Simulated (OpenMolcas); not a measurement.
# Os²⁺: CASSCF and CASPT2 terms and fine-structure levels

Which level of Os²⁺ lies lowest, and where do the others fall? The reference wave functions come first, then spin-orbit coupling, then second-order correlation.

The numbers are computed with OpenMolcas 26.06 (state-averaged CASSCF and CASPT2, spin-orbit coupling by RASSI with atomic mean-field integrals), except any that are marked as measured or tabulated.

## 1. What is computed

- Species: Os²⁺ (osmium, Z = 76, 74 electrons)
- Basis: ANO-RCC-VDZP [7s6p4d2f1g], 68 functions
- Scalar Hamiltonian: DKH2, point nucleus
- Inactive shells: 1s 2s 2p 3s 3p 3d 4s 4p 4d 4f 5s 5p
- Active space: 6 electrons in 6 orbitals (5d 6s)
- Some configurations of this space: 5d⁴ 6s², 5d⁵ 6s, 5d⁶
- Orbitals: optimised for each spin and parity, averaged over the low roots

The outer shells:

5d4 6s2
```
5d [↑ ][↑ ][↑ ][↑ ][  ]
6s [↑↓]
```

5d5 6s
```
5d [↑ ][↑ ][↑ ][↑ ][↑ ]
6s [↑ ]
```

5d6
```
5d [↑↓][↑ ][↑ ][↑ ][↑ ]
```

Each step is its own input file, run in one work folder so that later steps find the files of earlier ones. Labels, J, g values, rates, χT and fits are worked out afterwards by a script from the matrices that RASSI stores.

## 2. Basis and integrals

a.inp reads:

```
&GATEWAY
Coord
1

Os 0.0 0.0 0.0
Basis=ANO-RCC-VDZP
Group=XYZ
NoMove
AngMom=0.0 0.0 0.0
AMFI
&SEWARD
```

Run with:

```bash
$ OMP_NUM_THREADS=1 MOLCAS_MEM=1689 MOLCAS_PROJECT=a pymolcas a.inp > a.log
```

Standard output:

```text
Basis set label: OS.ANO-RCC...7S6P4D2F1G.

      Electronic valence basis set:
      ------------------
      Associated Effective Charge  76.000000 au
      Associated Actual Charge     76.000000 au
      Nuclear Model: Point charge

      Shell  nPrim  nBasis  Cartesian Spherical Contaminant
         s      24       7        X
         p      21       6        X
         d      15       4                 X
         f      11       2                 X
         g       4       1                 X
                  Relativistic Douglas-Kroll-Hess integrals:
                    - DKH order of Hamiltonian: 2
                    - DKH order of Properties : 0
                  Atomic mean-field integrals
```

## 3. Reference wave functions, septets of even parity, 1 root

a.inp reads:

```
&RASSCF
FileOrb=start.orb
Symmetry=1
Spin=7
nActEl=6 0 0
Inactive=15 19
Ras2=6 0
CIRoot=1 1 1
SDav=1
CIMx=300
Iter=120 100
PrWF=0.3
OrbListing=Nothing
MaxOrb=0
Atom
>>> COPY $Project.JobIph JOB001
```

Run with:

```bash
$ OMP_NUM_THREADS=1 MOLCAS_MEM=1689 MOLCAS_PROJECT=a pymolcas a.inp > a.log
```

start.orb holds the contracted functions of the basis, ordered by shell, or the orbitals of the step before.

Standard output, cut to the lines that bear on the results:

```text
[...]
      Number of active orbitals                  6
[...]
      Spin quantum number                      3.0
[...]
      Active orbitals                            6   0
[...]
      Number of CSFs                             1
      Number of root(s) required                 1
[...]
      Convergence after  4 iterations
[...]
      Natural orbitals and occupation numbers for root  1
      sym 1:   1.000000   1.000000   1.000000   1.000000   1.000000   1.000000
::    RASSCF root number  1 Total energy: -17236.75709651
```

## 4. CASSCF: quintets of even parity, 35 roots

a.inp reads:

```
&RASSCF
FileOrb=start.orb
Symmetry=1
Spin=5
nActEl=6 0 0
Inactive=15 19
Ras2=6 0
CIRoot=35 35 1
SDav=35
CIMx=300
Iter=120 100
PrWF=0.3
OrbListing=Nothing
MaxOrb=0
Atom
>>> COPY $Project.JobIph JOB002
```

Run with:

```bash
$ OMP_NUM_THREADS=1 MOLCAS_MEM=1689 MOLCAS_PROJECT=a pymolcas a.inp > a.log
```

Standard output, cut to the lines that bear on the results:

```text
[...]
      Number of active orbitals                  6
[...]
      Spin quantum number                      2.0
[...]
      Active orbitals                            6   0
[...]
      Number of CSFs                            35
      Number of root(s) required                35
[...]
      Convergence after  7 iterations
[...]
      Natural orbitals and occupation numbers for root  1
      sym 1:   1.000000   1.000000   1.943190   1.000000   1.005867   0.050943
      Natural orbitals and occupation numbers for root  2
      sym 1:   1.000000   1.000000   1.002521   1.944874   1.000000   0.052604
      Natural orbitals and occupation numbers for root  3
      sym 1:   1.000000   1.943044   1.000000   1.000000   1.006156   0.050799
::    RASSCF root number  1 Total energy: -17236.73197925
::    RASSCF root number  2 Total energy: -17236.73197925
::    RASSCF root number  3 Total energy: -17236.73197925
[...]
::    RASSCF root number 27 Total energy: -17236.55460805
::    RASSCF root number 28 Total energy: -17236.55460805
::    RASSCF root number 29 Total energy: -17236.55460805
::    RASSCF root number 30 Total energy: -17236.55460805
```

## 5. Reference wave functions, triplets of even parity, 165 roots

a.inp reads:

```
&RASSCF
FileOrb=start.orb
Symmetry=1
Spin=3
nActEl=6 0 0
Inactive=15 19
Ras2=6 0
CIRoot=165 165 1
SDav=189
CIMx=300
Iter=120 100
PrWF=0.3
OrbListing=Nothing
MaxOrb=0
Atom
>>> COPY $Project.JobIph JOB003
```

Standard output, cut to the lines that bear on the results:

```text
[...]
      Number of active orbitals                  6
[...]
      Spin quantum number                      1.0
[...]
      Active orbitals                            6   0
[...]
      Number of CSFs                           189
      Number of root(s) required               165
[...]
      Convergence after  7 iterations
[...]
      Natural orbitals and occupation numbers for root  1
      sym 1:   1.173006   1.560437   1.336343   0.907718   1.012068   0.010428
      Natural orbitals and occupation numbers for root  2
      sym 1:   0.908606   1.533153   1.271449   1.239699   1.035033   0.012061
      Natural orbitals and occupation numbers for root  3
      sym 1:   1.118793   0.831419   1.502472   1.329087   1.207168   0.011061
::    RASSCF root number  1 Total energy: -17236.65945772
::    RASSCF root number  2 Total energy: -17236.65945772
::    RASSCF root number  3 Total energy: -17236.65945772
[...]
::    RASSCF root number 27 Total energy: -17236.65296616
::    RASSCF root number 28 Total energy: -17236.65296616
::    RASSCF root number 29 Total energy: -17236.65296616
::    RASSCF root number 30 Total energy: -17236.65296616
```

## 6. Reference wave functions, singlets of even parity, 117 roots

a.inp reads:

```
&RASSCF
FileOrb=start.orb
Symmetry=1
Spin=1
nActEl=6 0 0
Inactive=15 19
Ras2=6 0
CIRoot=117 117 1
SDav=175
CIMx=300
Iter=120 100
PrWF=0.3
OrbListing=Nothing
MaxOrb=0
Atom
>>> COPY $Project.JobIph JOB004
```

Run with:

```bash
$ OMP_NUM_THREADS=1 MOLCAS_MEM=1689 MOLCAS_PROJECT=a pymolcas a.inp > a.log
```

Standard output, cut to the lines that bear on the results:

```text
[...]
      Number of active orbitals                  6
[...]
      Spin quantum number                      0.0
[...]
      Active orbitals                            6   0
[...]
      Number of CSFs                           175
      Number of root(s) required               117
[...]
      Convergence after  8 iterations
[...]
      Natural orbitals and occupation numbers for root  1
      sym 1:   1.159629   1.159629   1.159629   1.159629   1.159629   0.201855
      Natural orbitals and occupation numbers for root  2
      sym 1:   1.515330   1.566971   0.837173   1.206316   0.786424   0.087787
      Natural orbitals and occupation numbers for root  3
      sym 1:   0.788906   1.614701   1.445173   1.154111   0.915545   0.081564
::    RASSCF root number  1 Total energy: -17236.63724040
::    RASSCF root number  2 Total energy: -17236.63633241
::    RASSCF root number  3 Total energy: -17236.63633241
[...]
::    RASSCF root number 27 Total energy: -17236.59877955
::    RASSCF root number 28 Total energy: -17236.59877955
::    RASSCF root number 29 Total energy: -17236.59476245
::    RASSCF root number 30 Total energy: -17236.59476245
```

## 7. RASSI: spin-orbit coupling between the states

a.inp reads:

```
&RASSI
NrOfJobIphs=4 1 30 107 62
1
1 2 3 4 5 6 7 8 9 10 11 12 13 14 15 16 17 18 19 20 21 22 23 24 25 26 27
28 29 30
1 2 3 4 5 6 7 8 9 10 11 12 13 14 15 16 17 18 19 20 21 22 23 24 25 26 27
28 29 30 31 32 33 34 35 36 37 38 39 40 41 42 43 44 45 46 47 48 49 50 51
52 53 54 55 56 57 58 59 60 61 62 63 64 65 66 67 68 69 70 71 72 73 74 75
76 77 78 79 80 81 82 83 84 85 86 87 88 89 90 91 92 93 94 95 96 97 98 99
100 101 102 103 104 105 106 107
1 2 3 4 5 6 7 8 9 10 11 12 13 14 15 16 17 18 19 20 21 22 23 24 25 26 27
28 29 30 31 32 33 34 35 36 37 38 39 40 41 42 43 44 45 46 47 48 49 50 51
52 53 54 55 56 57 58 59 60 61 62
IphNames
JOB001
JOB002
JOB003
JOB004
EJob
SpinOrbit
DIPRint=1.0
SOCoupling=1000.0
Subsets=2
Property=9
'ANGMOM' 1 'ANGMOM' 2 'ANGMOM' 3 'MLTPL  1' 1 'MLTPL  1' 2 'MLTPL  1' 3
'AMFI' 1 'AMFI' 2 'AMFI' 3
SOProperty=3
'ANGMOM' 1 'ANGMOM' 2 'ANGMOM' 3
```

Run with:

```bash
$ OMP_NUM_THREADS=1 MOLCAS_MEM=1689 MOLCAS_PROJECT=a pymolcas a.inp > a.log
```

Standard output:

```text
SPIN-FREE ENERGIES:
  (Shifted by EMIN (a.u.) =     -17236.7570965062)

 SF State       Relative EMIN(au)   Rel lowest level(eV)    D:o, cm**(-1)      L_eff

     1             0.0000000000        0.0000000000              0.0000         0.0
     2             0.0251172552        0.6834753340           5512.6003         2.0
     3             0.0251172552        0.6834753340           5512.6003         2.0
     4             0.0251172552        0.6834753340           5512.6003         2.0
     5             0.0251172552        0.6834753340           5512.6003         2.0
     6             0.0251172552        0.6834753340           5512.6003         2.0
    32             0.0976387876        2.6568867625          21429.2369         5.0
    33             0.0976387876        2.6568867625          21429.2369         5.0
    34             0.0976387876        2.6568867625          21429.2369         5.0
    35             0.0976387876        2.6568867625          21429.2369         5.0
    36             0.0976387876        2.6568867625          21429.2369         5.0
    37             0.0976387876        2.6568867625          21429.2369         5.0
    38             0.0976387876        2.6568867625          21429.2369         5.0
    39             0.0976387876        2.6568867625          21429.2369         5.0
    40             0.0976387876        2.6568867625          21429.2369         5.0
    41             0.0976387876        2.6568867625          21429.2369         5.0
    42             0.0976387876        2.6568867625          21429.2369         5.0
    43             0.0992578359        2.7009433104          21784.5769         1.0
    44             0.0992578359        2.7009433104          21784.5769         1.0
    45             0.0992578359        2.7009433104          21784.5769         1.0
    46             0.1005523636        2.7361692040          22068.6929         3.0
    47             0.1005523636        2.7361692040          22068.6929         3.0
    48             0.1005523636        2.7361692040          22068.6929         3.0
    49             0.1005523636        2.7361692040          22068.6929         3.0
    50             0.1005523636        2.7361692040          22068.6929         3.0
    51             0.1005523636        2.7361692040          22068.6929         3.0
    52             0.1005523636        2.7361692040          22068.6929         3.0
    53             0.1041303459        2.8335310626          22853.9693         4.0
    54             0.1041303459        2.8335310626          22853.9693         4.0
    55             0.1041303459        2.8335310626          22853.9693         4.0
    56             0.1041303459        2.8335310626          22853.9693         4.0
    57             0.1041303459        2.8335310626          22853.9693         4.0
    58             0.1041303459        2.8335310626          22853.9693         4.0
    59             0.1041303459        2.8335310626          22853.9693         4.0
    60             0.1041303459        2.8335310626          22853.9693         4.0
    61             0.1041303459        2.8335310626          22853.9693         4.0
    62             0.1137274319        3.0946810749          24960.2862         2.0
    63             0.1137274319        3.0946810749          24960.2862         2.0
    64             0.1137274319        3.0946810749          24960.2862         2.0
    65             0.1137274319        3.0946810749          24960.2862         2.0
Eigenvalues of complex Hamiltonian:
   -----------------------------------
  (Shifted by EMIN (a.u.) =     -17236.7570965062)

 SO State       Relative EMIN(au)   Rel lowest level(eV)    D:o, cm**(-1)     J-value

     1            -0.0110501079        0.0000000000              0.0000         2.5
     2            -0.0110501079        0.0000000000              0.0000         2.6
     3            -0.0110501079        0.0000000000              0.0000         2.6
     4            -0.0110501079        0.0000000000              0.0000         2.3
     5            -0.0110501079        0.0000000000              0.0000         2.1
     6            -0.0110501079        0.0000000000              0.0000         2.5
     7            -0.0110501079        0.0000000000              0.0000         2.0
     8            -0.0050632914        0.1629095771           1313.9544         3.0
     9            -0.0050632914        0.1629095771           1313.9544         3.2
    10            -0.0050632914        0.1629095770           1313.9544         3.2
    11            -0.0050632914        0.1629095771           1313.9544         2.6
    12            -0.0050632914        0.1629095770           1313.9544         3.2
    13            -0.0050632914        0.1629095771           1313.9544         3.5
    14            -0.0050632914        0.1629095771           1313.9544         3.2
    15            -0.0050632914        0.1629095770           1313.9544         3.5
    16            -0.0050632914        0.1629095771           1313.9544         3.2
    17             0.0172987884        0.7714127680           6221.8636         1.3
    18             0.0172987884        0.7714127680           6221.8636         1.4
    19             0.0172987884        0.7714127680           6221.8636         1.7
    20             0.0172987884        0.7714127681           6221.8636         1.8
    21             0.0172987884        0.7714127681           6221.8636         1.5
    22             0.0176329495        0.7805057526           6295.2034         2.6
    23             0.0176329495        0.7805057526           6295.2034         2.2
    24             0.0176329495        0.7805057526           6295.2034         2.4
    25             0.0176329495        0.7805057526           6295.2034         2.2
    26             0.0176329495        0.7805057526           6295.2034         2.3
    27             0.0176329495        0.7805057526           6295.2034         2.6
    28             0.0176329495        0.7805057526           6295.2034         2.2
    29             0.0292715420        1.0972079890           8849.5792         0.8
    30             0.0292715420        1.0972079890           8849.5792         0.8
    31             0.0292715420        1.0972079890           8849.5792         0.7
    32             0.0307946640        1.1386542513           9183.8659        -0.0
    33             0.0596502871        1.9238557558          15516.9431         3.3
    34             0.0596502871        1.9238557557          15516.9431         2.7
    35             0.0596502871        1.9238557557          15516.9431         3.2
    36             0.0596502871        1.9238557558          15516.9431         3.5
    37             0.0596502871        1.9238557556          15516.9431         3.4
    38             0.0596502871        1.9238557556          15516.9431         3.6
    39             0.0596502871        1.9238557558          15516.9431         2.7
    40             0.0596502871        1.9238557557          15516.9431         3.5
    41             0.0596502871        1.9238557556          15516.9431         2.6
Weights of the five most important spin-orbit-free states for each spin-orbit state.

 SO State  Total energy (au)           Spin-free states, spin, and weights
 -------------------------------------------------------------------------------------------------------
    1        -0.011050       1 3.0  0.9223   17 2.0  0.0289   18 2.0  0.0283   19 2.0  0.0127    2 2.0  0.0010
    2        -0.011050       1 3.0  0.9223   19 2.0  0.0324   18 2.0  0.0272   17 2.0  0.0103   99 1.0  0.0009
    3        -0.011050       1 3.0  0.9223   18 2.0  0.0326   17 2.0  0.0323   19 2.0  0.0049    6 2.0  0.0008
    4        -0.011050       1 3.0  0.9223   17 2.0  0.0294   19 2.0  0.0237   18 2.0  0.0167    4 2.0  0.0007
    5        -0.011050       1 3.0  0.9223   17 2.0  0.0298   19 2.0  0.0246   18 2.0  0.0155    5 2.0  0.0011
    6        -0.011050       1 3.0  0.9223   19 2.0  0.0281   18 2.0  0.0266   17 2.0  0.0152    4 2.0  0.0008
    7        -0.011050       1 3.0  0.9223   19 2.0  0.0366   17 2.0  0.0172   18 2.0  0.0161    6 2.0  0.0010
    8        -0.005063       5 2.0  0.1980    6 2.0  0.1916    3 2.0  0.1886    4 2.0  0.1502    2 2.0  0.1238
    9        -0.005063       6 2.0  0.2110    5 2.0  0.1947    2 2.0  0.1646    3 2.0  0.1638    4 2.0  0.1183
   10        -0.005063       3 2.0  0.2382    2 2.0  0.1907    6 2.0  0.1749    5 2.0  0.1244    4 2.0  0.1241
   11        -0.005063       6 2.0  0.2949    5 2.0  0.1887    3 2.0  0.1303    2 2.0  0.1281    4 2.0  0.1103
   12        -0.005063       5 2.0  0.2535    4 2.0  0.2525    3 2.0  0.1377    6 2.0  0.1338    2 2.0  0.0747
```

These steps took 2.3 min in all on 1 thread, shared host.

The roots that group into whole terms:

```
configuration   term  E (eV)
       5d⁵ 6s     ⁷S  0.0000
          5d⁶     ⁵D  0.6835
          5d⁶     ³H  2.6569
          5d⁶  ³P(1)  2.7009
          5d⁶  ³F(1)  2.7362
          5d⁶     ³G  2.8335
          5d⁶     ³D  3.0947
       5d⁵ 6s     ⁵S  3.0993
          5d⁶     ¹S  3.2615
          5d⁶  ¹G(1)  3.2862
          5d⁶     ¹I  3.4789
       5d⁵ 6s     ⁵G  3.5206
       5d⁵ 6s     ⁵P  4.0230
       5d⁵ 6s     ⁵D  4.2799
          5d⁶     ¹D  4.3080
          5d⁶     ¹F  4.4173
          5d⁶  ³F(2)  5.1474
          5d⁶  ³P(2)  5.2826
       5d⁵ 6s     ³I  5.3513
       5d⁵ 6s     ⁵F  5.5100
```

Fine-structure levels, from the RASSI matrices grouped by J:

```
Configuration   Term  J  E (eV)  Leading %    Second
       5d⁵ 6s     ⁷S  3  0.0000         92      7 ⁵P
          5d⁶     ⁵D  4  0.1629         85  12 ³F(1)
          5d⁶     ⁵D  2  0.7714         68  22 ³P(1)
          5d⁶     ⁵D  3  0.7805         92   4 ³F(1)
          5d⁶     ⁵D  1  1.0972         84  12 ³P(1)
          5d⁶     ⁵D  0  1.1387         79  14 ³P(1)
          5d⁶  ¹G(1)  4  1.9239         24     23 ³G
          5d⁶  ³P(1)  2  2.3382         46     29 ⁵D
          5d⁶     ³G  5  2.3962         55     45 ³H
          5d⁶     ³H  6  2.4709         84     16 ¹I
          5d⁶  ³F(1)  3  2.6210         43     31 ³G
          5d⁶  ³F(1)  2  2.8005         67     14 ¹D
          5d⁶     ¹S  0  2.8698         66  18 ³P(1)
       5d⁵ 6s     ⁵S  2  2.9620         40  14 ³P(1)
          5d⁶     ³D  1  3.1208         79   9 ³P(1)
       5d⁵ 6s     ⁵G  2  3.1608         31     26 ³D
          5d⁶     ³D  3  3.1665         27     22 ⁵G
          5d⁶     ³H  4  3.1956         54  36 ³F(1)
          5d⁶     ³G  4  3.3810         64  17 ¹G(1)
          5d⁶     ³H  5  3.4728         53     44 ³G
       5d⁵ 6s     ⁵G  2  3.5214         45     39 ³D
       5d⁵ 6s     ⁵G  4  3.5354         79      6 ⁵F
       5d⁵ 6s     ⁵G  3  3.5557         51     35 ³D
       5d⁵ 6s     ⁵G  6  3.5699         90      8 ³H
          5d⁶     ³G  3  3.6290         48  38 ³F(1)
       5d⁵ 6s     ⁵G  5  3.6303         89      4 ⁵F
       5d⁵ 6s     ⁵P  3  3.7885         33     28 ⁵D
       5d⁵ 6s     ⁵P  2  3.8622         43     35 ⁵D
       5d⁵ 6s     ⁵P  1  3.9088         39     30 ⁵D
          5d⁶     ¹I  6  4.0278         83     16 ³H
          5d⁶  ³P(1)  1  4.1371         53     20 ⁵P
       5d⁵ 6s     ⁵D  4  4.3197         61  13 ¹G(1)
          5d⁶  ¹G(1)  4  4.3874         40     16 ⁵D
       5d⁵ 6s     ⁵D  0  4.4679         45  42 ³P(2)
          5d⁶     ¹F  3  4.4698         67  22 ³F(2)
       5d⁵ 6s     ⁵D  0  4.5558         50  21 ³P(2)
          5d⁶     ¹D  2  4.7735         53  15 ³P(2)
       5d⁵ 6s     ⁵D  1  4.7811         49     39 ⁵P
       5d⁵ 6s     ⁵D  3  4.8445         47     27 ⁵P
       5d⁵ 6s     ⁵D  2  4.8992         45     35 ⁵P
```

The table of levels holds 40 of 78 computed; the rest, higher up, is left out.

The strongest lines between these levels (CASSCF energies, vacuum wavelengths; moments from the reference wave functions; branching within the model space):

```csv
upper,lower,type,λ (nm),A (s-1),branching %
5d⁵ 6s ⁵D₂,5d⁵ 6s ⁷S₃,M1,253.1,2.23e+01,63.4
5d⁵ 6s ⁵D₃,5d⁵ 6s ⁷S₃,M1,255.9,2.87e+01,68.8
5d⁶ ³P₁(2),5d⁶ ⁵D₂,M1,265.4,1.58e+01,22.1
5d⁵ 6s ⁵P₂,5d⁵ 6s ⁷S₃,M1,321,3.25e+01,79.9
5d⁵ 6s ⁵P₃,5d⁵ 6s ⁷S₃,M1,327.3,3.44e+01,87.3
5d⁶ ³D₃,5d⁵ 6s ⁷S₃,M1,391.5,1.37e+01,55.6
5d⁶ ³P₁(2),5d⁶ ³P₂(1),M1,399.3,2.48e+01,34.7
5d⁶ ³H₄,5d⁶ ⁵D₄,M1,408.8,7.64e+00,26.5
5d⁶ ³F₃(1),5d⁶ ⁵D₄,M1,504.4,8.16e+00,48.2
5d⁶ ³F₂(2),5d⁵ 6s ⁵G₂,M1,602.4,1.50e+01,24.3
5d⁶ ¹G₄(1),5d⁶ ³G₅,M1,622.7,5.37e+00,30.0
5d⁵ 6s ⁵F₅,5d⁵ 6s ⁵G₆,M1,627.6,6.87e+00,50.5
5d⁵ 6s ³I₆,5d⁵ 6s ⁵G₆,M1,683.5,6.75e+00,82.5
5d⁶ ¹D₂,5d⁵ 6s ⁵S₂,M1,684.4,1.06e+01,27.0
5d⁶ ³P₁(1),5d⁶ ³P₂(1),M1,689.2,2.38e+01,51.2
5d⁶ ¹G₄(1),5d⁶ ⁵D₄,M1,704.1,1.47e+01,95.0
5d⁶ ¹I₆,5d⁶ ³G₅,M1,759.9,3.60e+00,30.5
5d⁶ ³P₂(1),5d⁶ ⁵D₃,M1,796,2.93e+01,79.9
5d⁶ ¹I₆,5d⁶ ³H₆,M1,796.4,7.97e+00,67.5
5d⁶ ³H₄,5d⁶ ¹G₄(1),M1,974.9,1.77e+01,61.4
5d⁵ 6s ⁵D₄,5d⁶ ³H₄,M1,1103,4.55e+00,36.8
5d⁶ ³H₅,5d⁶ ³H₆,M1,1238,6.46e+00,61.2
```

No electric-quadrupole rates were computed, so the branching of forbidden lines counts M1 decays alone.

(Part 1 of 2 ends here.)
